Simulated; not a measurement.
**Ta3Ru: mixing Ta and Nb on one sublattice**

Do Ta and Nb mix on the Ta sites of Ta3Ru? Both end members and a few ordered cells of 8 atoms are relaxed.

Method: DFT PBEsol, scalar-relativistic, plane waves, PAW.

1 further run of the same task is left out (set aside as unsound or not needed).

## Step 1: Starting point

Symmetry: Fm-3m, No. 225, cubic system. Conventional cell: a = 6.392 Å, b = 6.392 Å, c = 6.392 Å, α = 90.00°, β = 90.00°, γ = 90.00°. Ta (site symmetry -43m) has 4 Ta at 2.77 Å and 4 Ru at 2.77 Å as nearest neighbours. Around Ta (site symmetry m-3m) lie 8 Ta at 2.77 Å. Around Ru (site symmetry m-3m) lie 8 Ta at 2.77 Å.

Coordinates:

```cif
data_structure
_symmetry_space_group_name_H-M 'P 1'
_symmetry_Int_Tables_number 1
_cell_length_a 4.5200
_cell_length_b 4.5200
_cell_length_c 4.5200
_cell_angle_alpha 60.000
_cell_angle_beta 60.000
_cell_angle_gamma 60.000
_cell_volume 65.30
loop_
_atom_site_label
_atom_site_type_symbol
_atom_site_fract_x
_atom_site_fract_y
_atom_site_fract_z
_atom_site_occupancy
Ta1 Ta 0.25000 0.25000 0.25000 1
Ta2 Ta 0.75000 0.75000 0.75000 1
Ta3 Ta 0.50000 0.50000 0.50000 1
Ru1 Ru 0.00000 0.00000 0.00000 1
```

It goes back to an entry of the Materials Project, which need not be the stable form.

This cell was relaxed beforehand with the same method: volume 16.32 Å³/atom, gap on the mesh none (metal).

## Step 2: Quick check of gap, pressure and forces (Nb3Ru, the other end member)

The input, input.yaml:

```yaml
crystal:
  lattice:
    - [0.0, 3.1351148236, 3.1351148236]
    - [3.1351148236, 0.0, 3.1351148236]
    - [3.1351148236, 3.1351148236, 0.0]
  atoms:
    - { symbol: Nb, position: [0.25, 0.25, 0.25] }
    - { symbol: Nb, position: [0.75, 0.75, 0.75] }
    - { symbol: Nb, position: [0.5, 0.5, 0.5] }
    - { symbol: Ru, position: [0.0, 0.0, 0.0] }
basis:
  ecutwfc: 420
kpoints:
  mp_grid: { grid: [6, 6, 6] }
hamiltonian:
  xc: pbesol
scf:
  occupations: { method: gaussian, width: 0.1 }
output:
  forces: true
  stress: true
  eigenvalues: true
```

Started as:

```
> dft run input.yaml --threads 1 --pin off --max-ram 2560MiB --backend cpu --events-out ev --progress --plain --runs-dir out
```

Standard output (excerpt; [...] marks lines left out):

```text
Warning: RAYON_NUM_THREADS=1 ignored (pool sized by the plan → 1); use --threads N
[...]
Pseudopotentials: kind: paw
Pseudopotential: Nb, paw, valence charge 13, recommended cutoff 420 eV (normal), Nb.paw
Pseudopotential: Ru, paw, valence charge 16, recommended cutoff 420 eV (normal), Ru.paw
Functional definition: PBEsol
[...]
Crystal: 4 atoms, lattice volume = 61.630 Å³
Basis set: ecut = 420 eV, 1243 PW (Γ), exchange–correlation on 60×60×60 points (8 copies of the dense FFT grid, shifted against one another)
Bands: 33, of which v1, the nominal top of the filled ones, is band 28 counted from 1 (27 counted from 0)
Symmetry: 48 space group operations
Space group: Fm-3m (ITA 225), of the structure as read, at distance tolerance 3.9e-5 Å
[...]
SCF converged after 6 iterations
Free energy (F): -19303.564438 eV
[...]
E sigma→0 (E₀):  -19303.558395 eV
Entropy (-TS):   -0.012086 eV (-3.021 meV/atom)
Fermi energy:    21.076445 eV
[...]
--- Forces (eV/Å), atoms counted from 1 ---
  atom   1  Nb    -0.00000000     0.00000000     0.00000000
  atom   2  Nb    -0.00000000    -0.00000000     0.00000000
  atom   3  Nb     0.00000000     0.00000000     0.00000000
  atom   4  Ru    -0.00000000     0.00000000    -0.00000000
[...]
--- Stress (GPa, compression-positive) ---
       13.341843      -0.000000      -0.000000
       -0.000000      13.341843      -0.000000
       -0.000000       0.000000      13.341843
  P = ⅓ Tr σ = 13.3418 GPa (133.418 kbar)
--- Band table (eV; the first three rows and the last of 16) ---
[...]
```

Run time: 1.7 s. Hardware: 1 thread of Arm Neoverse V2, shared host; peak memory 0.32 GiB.

The probe gives pressure 13.3 GPa, largest force 0.00 eV/Å, gap on this mesh none (metal). Stress or forces are large, so a loose relaxation on a coarse mesh comes first.

## Step 3: Rough relaxation on the coarse mesh (Nb3Ru, the other end member)

input.yaml: that of step 2 with these lines changed.

```diff
@@ -22 +22,6 @@
   eigenvalues: true
+relax:
+  adjacent_minimum: "off"
+  f_tol: 0.05
+  max_steps: 60
+  cell: { stress_tol: 0.5 }
```

Started as:

```
> dft run input.yaml --threads 1 --pin off --max-ram 2560MiB --backend cpu --events-out ev --progress --plain --runs-dir out
```

Standard output:

```text
Warning: RAYON_NUM_THREADS=1 ignored (pool sized by the plan → 1); use --threads N
Engine: dft, aarch64-unknown-linux-gnu
[... 4 set-up lines as earlier in the session ...]
  exchange = pbesol_x
  correlation = pbesol_c
Crystal: 4 atoms, lattice volume = 61.630 Å³
Basis set: ecut = 420 eV, 1243 PW (Γ), exchange–correlation on 60×60×60 points (8 copies of the dense FFT grid, shifted against one another)
Bands: 33, of which v1, the nominal top of the filled ones, is band 28 counted from 1 (27 counted from 0)
[... 2 set-up lines as earlier in the session ...]
k-points: 16 of 216
Non-local potential: Nb, projectors of the file, l = 0: 3, l = 1: 2, l = 2: 2, l = 3: 1
Non-local potential: Ru, projectors of the file, l = 0: 3, l = 1: 2, l = 2: 2, l = 3: 1
PAW form: soft (Blöchl's): semilocal exchange-correlation on the pseudo side does not see the compensation charge
PAW frozen core: Nb, regenerated for the run's functional, and the local potential with it (the file was generated under x = pbe(κ = 0.804, μ = 0.2195149727645171), c = pbe(β = 0.06672455060314922))
PAW frozen core: Ru, regenerated for the run's functional, and the local potential with it (the file was generated under x = pbe(κ = 0.804, μ = 0.2195149727645171), c = pbe(β = 0.06672455060314922))
PAW one-centre angular grid: Nb, 590 points (default); XC on 64 Gauss nodes
PAW one-centre angular grid: Ru, 590 points (default); XC on 64 Gauss nodes
Initial density: superposition of atomic densities (neutral atoms: chi_scale 0, normalization atom), corrected by the library's trained network
Initial wavefunctions: pseudopotential atomic-orbital guess
Functional: x = pbesol(κ = 0.804, μ = 0.12345679012345678), c = pbesol(β = 0.046)
SCF iter   1: F=—  HF=-19303.572767 eV  |F-HF|=—  |Δ(HF+E_count)|=         —  Δρ=8.54e-3  dr2=5.36e-2  ethr=1.77e-3  ⟨swp⟩=4.8  Hψ=1759  notcnv=0
preconditioner: auto → Kerker (q_TF=auto, 2.677 Å⁻¹)  [metal: Δε(μ)=0.115 eV  Ē_g=4.374 eV  σ=0.100 eV  W_gap=0.50  n_scr=14 (ndim 8)  ℏωp=22.7 eV  f_vac=0.000  D(μ)=2.34/eV (n_scr^D=14)]
SCF iter   2: F=—  HF=-19303.566334 eV  |F-HF|=—  |Δ(HF+E_count)|=   6.43e-3  Δρ=3.70e-3  dr2=8.99e-3  ethr=9.75e-5  ⟨swp⟩=1.2  Hψ=684  notcnv=0
SCF iter   3: F=—  HF=-19303.564449 eV  |F-HF|=—  |Δ(HF+E_count)|=   1.89e-3  Δρ=5.72e-4  dr2=1.22e-4  ethr=1.63e-5  ⟨swp⟩=2.1  Hψ=700  notcnv=0
SCF iter   4: F=—  HF=-19303.564439 eV  |F-HF|=—  |Δ(HF+E_count)|=   9.98e-6  Δρ=6.57e-5  dr2=1.23e-6  ethr=2.22e-7  ⟨swp⟩=2.1  Hψ=897  notcnv=0
SCF iter   5: F=—  HF=-19303.564438 eV  |F-HF|=—  |Δ(HF+E_count)|=   9.32e-7  Δρ=2.14e-5  dr2=3.65e-7  ethr=2.23e-9  ⟨swp⟩=2.0  Hψ=871  notcnv=0
SCF iter   6: F=-19303.564438 eV  HF=-19303.564438 eV  |F-HF|=2.05e-9  |Δ(HF+E_count)|=   3.04e-8  Δρ=3.37e-6  dr2=4.49e-9  ethr=1.82e-10  ⟨swp⟩=6.2  Hψ=2213  notcnv=0
SCF 1 converged in 6 iterations: F = -19303.564438 eV  dr2 = 4.49e-9
relax step   1: F+E_penalty+E_count = -19303.56443765 eV  Δ(F+E_penalty+E_count) = +0.000e0 eV  max|allowed force component| = 3.007e-17 eV/Å  Δτ_max = 0.0000 Å  P = +13.342 GPa  Ω = 61.630 Å³  (6 SCF iters, dr2 threshold 1.00e-7 eV, accepted)
[... 13 lines left out ...]
relax step   2: F+E_penalty+E_count = -19303.35630413 eV  Δ(F+E_penalty+E_count) = +2.081e-1 eV  max|allowed force component| = 3.701e-17 eV/Å  Δτ_max = 0.0000 Å  P = -16.690 GPa  Ω = 71.090 Å³  energy of the carried Pulay correction = -1.704e-3 eV  (6 SCF iters, dr2 threshold 4.00e-7 eV, rejected (line search))
[... 12 lines left out ...]
relax step   3: F+E_penalty+E_count = -19303.69594594 eV  Δ(F+E_penalty+E_count) = -1.315e-1 eV  max|allowed force component| = 1.012e-16 eV/Å  Δτ_max = 0.0000 Å  P = -1.648 GPa  Ω = 65.502 Å³  energy of the carried Pulay correction = -7.280e-4 eV  (8 SCF iters, accepted)
[... 11 lines left out ...]
relax step   4: F+E_penalty+E_count = -19303.69855414 eV  Δ(F+E_penalty+E_count) = -2.608e-3 eV  max|allowed force component| = 1.052e-16 eV/Å  Δτ_max = 0.0000 Å  P = -0.030 GPa  Ω = 65.023 Å³  energy of the carried Pulay correction = -6.404e-4 eV  (6 SCF iters, dr2 threshold 4.00e-7 eV, accepted)
[... 16 lines left out ...]
relax step   5: F+E_penalty+E_count = -19303.69917310 eV  Δ(F+E_penalty+E_count) = -6.190e-4 eV  max|allowed force component| = 1.145e-16 eV/Å  Δτ_max = 0.0000 Å  P = -0.029 GPa  Ω = 65.023 Å³  stress off target by 2.92e-2 GPa  SCF on the basis re-selected at this cell (its energy is not comparable with the rows above)  (7 SCF iters)
basis re-selected at this cell: Δ(F+E_penalty+E_count) = -6.190e-4 eV, ΔP = +0.001 GPa vs the last step (what re-selecting the basis moved, of the pressure what is left beyond the Pulay correction that the steps carried, after the strain that the cell walked since its last selection, with what the two solves' SCF thresholds leave and, on support functions, any second-order correction that the steps lacked; it is no measure of the basis error at this ecutwfc). The dense FFT grid was sized anew with the basis: this SCF ran on 32×32×32 points, the steps before it on 30×30×30, so part of this shift can come from that change (see relax.cell in the input reference). This SCF's stress stands 2.92e-2 GPa from its target on what of the cell is left free (relax.cell.stress_tol is 5.00e-1 GPa) and its largest allowed force component is 1.14e-16 eV/Å (relax.f_tol is 5.00e-2 eV/Å): within both
SCF converged after 7 iterations
Free energy (F): -19303.699173 eV
Harris-Foulkes:  -19303.699173 eV  (|F-HF|=0.00e0)
Internal energy: -19303.686814 eV  (E = F + TS)
E sigma→0 (E₀):  -19303.692994 eV
Entropy (-TS):   -0.012359 eV (-3.090 meV/atom)
Fermi energy:    19.780468 eV
--- Per-component energies (eV) ---
  E_band       = -241.949192
  E_kinetic    = 1703.789797
  E_local      = -3399.121864  (includes V_loc(G=0)·N_el)
  E_nonlocal   = 708.786838
  E_hartree    = 1086.563147
  E_xc         = -715.134386
  E_vxc        = -879.117475  (∫ρ·V_xc dr)
  E_paw        = -12452.851961  (= ΣΔE_a)
  E_vpaw       = -549.412607  (= ΣTr[D̂ρ^β])
  E_aug_tail   = -0.000175  (compensation charges beyond the density's cutoff)
  E_ewald      = -6236.537634
  E_core_change = 0.819423  (= ΣΔE_core)
  E_smearing   = -0.012359  (= −TS)
  E_closure    = 0.000000  (closes the sum)
  Σ components = -19303.699173   (vs F -19303.699173, Δ=0.00e0)
--- Forces (eV/Å), atoms counted from 1 ---
  atom   1  Nb     0.00000000     0.00000000     0.00000000
  atom   2  Nb    -0.00000000    -0.00000000    -0.00000000
  atom   3  Nb     0.00000000    -0.00000000     0.00000000
  atom   4  Ru     0.00000000    -0.00000000     0.00000000
  max |Σ_I F_I| component: 2.08e-17 eV/Å
--- Stress (GPa, compression-positive) ---
       -0.029237       0.000000       0.000000
       -0.000000      -0.029237      -0.000000
        0.000000      -0.000000      -0.029237
  P = ⅓ Tr σ = -0.0292 GPa (-0.292 kbar)
--- Band table (eV; the first three rows and the last of 16) ---
  k-point 0: bands = ["-52.7757", "-34.7495", "-34.5851", "-34.0406", "-22.7944", "-22.7944", "-22.7944", "-10.9505", "-10.9505", "-10.9505", "-10.9484", "-10.9484", "-10.9484", "-10.0214", "-10.0214", "-10.0214", "13.1866", "14.9783", "14.9783", "17.2944", "17.2944", "17.2944", "18.0040", "18.0040", "18.0040", "19.4443", "19.4443", "19.4443", "20.7606", "20.7606", "23.6133", "23.6133", "23.9650"]
[... 3 lines left out ...]
--- Relaxed structure (4 steps of the walk, 3 accepted, 1 SCFs on fresh bases) ---
  F+E_penalty+E_count = -19303.69917310 eV   max|allowed force component| = 1.145e-16 eV/Å   (the final SCF, on the basis selected at the relaxed cell)
  cell:  # Å, volume = 65.0232 Å³
    - [4.713219182251973e-34, 3.1916315095182277, 3.1916315095182277]
    - [3.1916315095182277, 6.2418306884735455e-34, 3.1916315095182277]
    - [3.1916315095182277, 3.1916315095182277, 3.057223219737354e-34]
  atoms:
    - { symbol: Nb, position: [0.24999999999999997, 0.24999999999999997, 0.24999999999999997] }
    - { symbol: Nb, position: [0.7499999999999999, 0.7499999999999999, 0.7499999999999999] }
    - { symbol: Nb, position: [0.49999999999999994, 0.49999999999999994, 0.49999999999999994] }
    - { symbol: Ru, position: [1.728494572670281e-36, -1.7459919869995534e-36, -1.8584753648305912e-36] }
```

Run time: 9.4 s. Hardware: 1 thread of Arm Neoverse V2, shared host; peak memory 0.35 GiB.

Step by step:

```csv
step,energy from step 1 (eV/cell),largest force component (eV/Å),pressure (GPa),volume (Å³)
1,0.0000,0.0000,13.34,61.63
2,0.2081,0.0000,-16.69,71.09
3,-0.1315,0.0000,-1.65,65.50
4,-0.1341,0.0000,-0.03,65.02
5,-0.1347,0.0000,-0.03,65.02
```

Step 1 is the start. Step 5 repeats the geometry before it on a plane-wave basis chosen anew for that cell, so its energy need not be comparable with the rows above. Step 2 was tried and not accepted.

Lengths and angles in the start's conventional setting:

|  | before | after | change |
| --- | --- | --- | --- |
| a (Å) | 6.270 | 6.383 | +1.8 % |
| b (Å) | 6.270 | 6.383 | +1.8 % |
| c (Å) | 6.270 | 6.383 | +1.8 % |
| volume (Å³/atom) | 15.41 | 16.26 | +5.5 % |
| shortest distance (Å) | 2.715 | 2.764 | +1.8 % |
| space group (0.01 Å) | Fm-3m | Fm-3m | same |

The run keeps the 48 symmetry operations of the start, so it could not have lowered the symmetry.

## Step 4: The relaxation (Nb3Ru, the other end member)

The input, input.yaml:

```yaml
crystal:
  lattice:
    - [0.0, 3.1916315095, 3.1916315095]
    - [3.1916315095, 0.0, 3.1916315095]
    - [3.1916315095, 3.1916315095, 0.0]
  atoms:
    - { symbol: Nb, position: [0.25, 0.25, 0.25] }
    - { symbol: Nb, position: [0.75, 0.75, 0.75] }
    - { symbol: Nb, position: [0.5, 0.5, 0.5] }
    - { symbol: Ru, position: [0.0, 0.0, 0.0] }
basis:
  ecutwfc: 420
kpoints:
  mp_grid: { grid: [12, 12, 12] }
hamiltonian:
  xc: pbesol
scf:
  occupations: { method: gaussian, width: 0.1 }
output:
  forces: true
  stress: true
  eigenvalues: true
relax:
  adjacent_minimum: "off"
  f_tol: 0.01
  max_steps: 60
  cell: { stress_tol: 0.1 }
```

Started as:

```
> dft run input.yaml --threads 1 --pin off --max-ram 2560MiB --backend cpu --events-out ev --progress --plain --runs-dir out
```

Standard output (excerpt; [...] marks lines left out):

```text
Warning: RAYON_NUM_THREADS=1 ignored (pool sized by the plan → 1); use --threads N
[...]
[... 4 set-up lines as earlier in the session ...]
[...]
Crystal: 4 atoms, lattice volume = 65.023 Å³
[...]
  F+E_penalty+E_count = -19303.68882051 eV   max|allowed force component| = 3.238e-17 eV/Å   (the final SCF, on the basis selected at the relaxed cell)
  cell:  # Å, volume = 65.0232 Å³
    - [0.0, 3.1916315095, 3.1916315095]
    - [3.1916315095, 0.0, 3.1916315095]
    - [3.1916315095, 3.1916315095, 0.0]
  atoms:
    - { symbol: Nb, position: [0.25, 0.25, 0.25] }
    - { symbol: Nb, position: [0.75, 0.75, 0.75] }
    - { symbol: Nb, position: [0.5, 0.5, 0.5] }
    - { symbol: Ru, position: [0.0, 0.0, 0.0] }
```

It took 15 s on 1 thread of Arm Neoverse V2, shared host; peak memory 0.42 GiB.

Step by step:

| step | E - E(step 1) (eV/cell) | largest force component (eV/Å) | pressure (GPa) | volume (Å³) |
| --- | --- | --- | --- | --- |
| 1 | 0.0000 | 0.0000 | -0.07 | 65.02 |
| 2 | 0.0000 | 0.0000 | -0.07 | 65.02 |

Step 1 is the start. Step 2 repeats the geometry before it on a plane-wave basis chosen anew for that cell, so its energy need not be comparable with the rows above.

Lengths and angles in the start's conventional setting:

|  | before | after | change |
| --- | --- | --- | --- |
| a (Å) | 6.383 | 6.383 | 0.0 % |
| b (Å) | 6.383 | 6.383 | 0.0 % |
| c (Å) | 6.383 | 6.383 | 0.0 % |
| volume (Å³/atom) | 16.26 | 16.26 | 0.0 % |
| shortest distance (Å) | 2.764 | 2.764 | 0.0 % |
| space group (0.01 Å) | Fm-3m | Fm-3m | same |

Forces and stress were held to the start's 48 operations: a distortion of lower symmetry was not tested.

## Step 5: A common cell for all compositions

All compositions use one supercell of 8 atoms, with rows 0 0 1; 1 -1 0; 1 1 -1 in vectors of the cell above. It holds 6 Ta sites. Each start interpolates cell and positions linearly between the end members.

## Step 6: End member Ta3Ru in the supercell

The input, input.yaml:

```yaml
crystal:
  lattice:
    - [3.1961400298, 3.1961400298, 0.0]
    - [-3.1961400298, 3.1961400298, 0.0]
    - [0.0, 0.0, 6.3922800595]
  atoms:
    - { symbol: Ta, position: [0.5, 0.0, 0.25] }
    - { symbol: Ta, position: [0.0, 0.5, 0.75] }
    - { symbol: Ta, position: [0.5, 0.0, 0.75] }
    - { symbol: Ta, position: [0.0, 0.5, 0.25] }
    - { symbol: Ta, position: [0.0, 0.0, 0.5] }
    - { symbol: Ta, position: [0.5, 0.5, 0.0] }
    - { symbol: Ru, position: [0.5, 0.5, 0.5] }
    - { symbol: Ru, position: [0.0, 0.0, 0.0] }
basis:
  ecutwfc: 420
kpoints:
  mp_grid: { grid: [8, 8, 6] }
hamiltonian:
  xc: pbesol
scf:
  occupations: { method: gaussian, width: 0.1 }
output:
  forces: true
  stress: true
  eigenvalues: true
relax:
  adjacent_minimum: "off"
  f_tol: 0.015
  max_steps: 60
  cell: { stress_tol: 0.15 }
```

Started as:

```
> dft run input.yaml --threads 1 --pin off --max-ram 2560MiB --backend cpu --events-out ev --progress --plain --runs-dir out
```

Standard output (excerpt; [...] marks lines left out):

```text
Warning: RAYON_NUM_THREADS=1 ignored (pool sized by the plan → 1); use --threads N
[...]
[... 1 set-up line as earlier in the session ...]
Pseudopotential: Ta, paw, valence charge 13, recommended cutoff 420 eV (normal), Ta.paw
[... 2 set-up lines as earlier in the session ...]
[...]
Crystal: 8 atoms, lattice volume = 130.598 Å³
[...]
    - [0.0, 0.0, 6.3922800595]
  atoms:
    - { symbol: Ta, position: [0.5000000000000001, 0.0, 0.25] }
    - { symbol: Ta, position: [0.0, 0.5000000000000001, 0.7500000000000001] }
    - { symbol: Ta, position: [0.5000000000000001, 0.0, 0.7500000000000001] }
    - { symbol: Ta, position: [0.0, 0.5000000000000001, 0.25] }
    - { symbol: Ta, position: [0.0, 0.0, 0.5] }
    - { symbol: Ta, position: [0.5000000000000001, 0.5000000000000001, 0.0] }
    - { symbol: Ru, position: [0.5000000000000001, 0.5000000000000001, 0.5] }
    - { symbol: Ru, position: [0.0, 0.0, 0.0] }
```

Run time: 59 s. Hardware: 1 thread of Arm Neoverse V2, shared host; peak memory 0.63 GiB.

The steps of the relaxation:

```csv
step,energy from step 1 (eV/cell),largest force component (eV/Å),pressure (GPa),volume (Å³)
1,0.0000,0.0000,0.10,130.60
2,0.0000,0.0000,0.10,130.60
```

Step 1 is the start. Step 2 repeats the geometry before it on a plane-wave basis chosen anew for that cell, so its energy need not be comparable with the rows above.

Lengths and angles in the start's conventional setting:

|  | before | after | change |
| --- | --- | --- | --- |
| a (Å) | 6.392 | 6.392 | 0.0 % |
| b (Å) | 6.392 | 6.392 | 0.0 % |
| c (Å) | 6.392 | 6.392 | 0.0 % |
| volume (Å³/atom) | 16.32 | 16.32 | 0.0 % |
| shortest distance (Å) | 2.768 | 2.768 | 0.0 % |
| space group (0.01 Å) | Fm-3m | Fm-3m | same |

Forces and stress were held to the start's 32 operations: a distortion of lower symmetry was not tested.

(Part 1 of 4 ends here.)
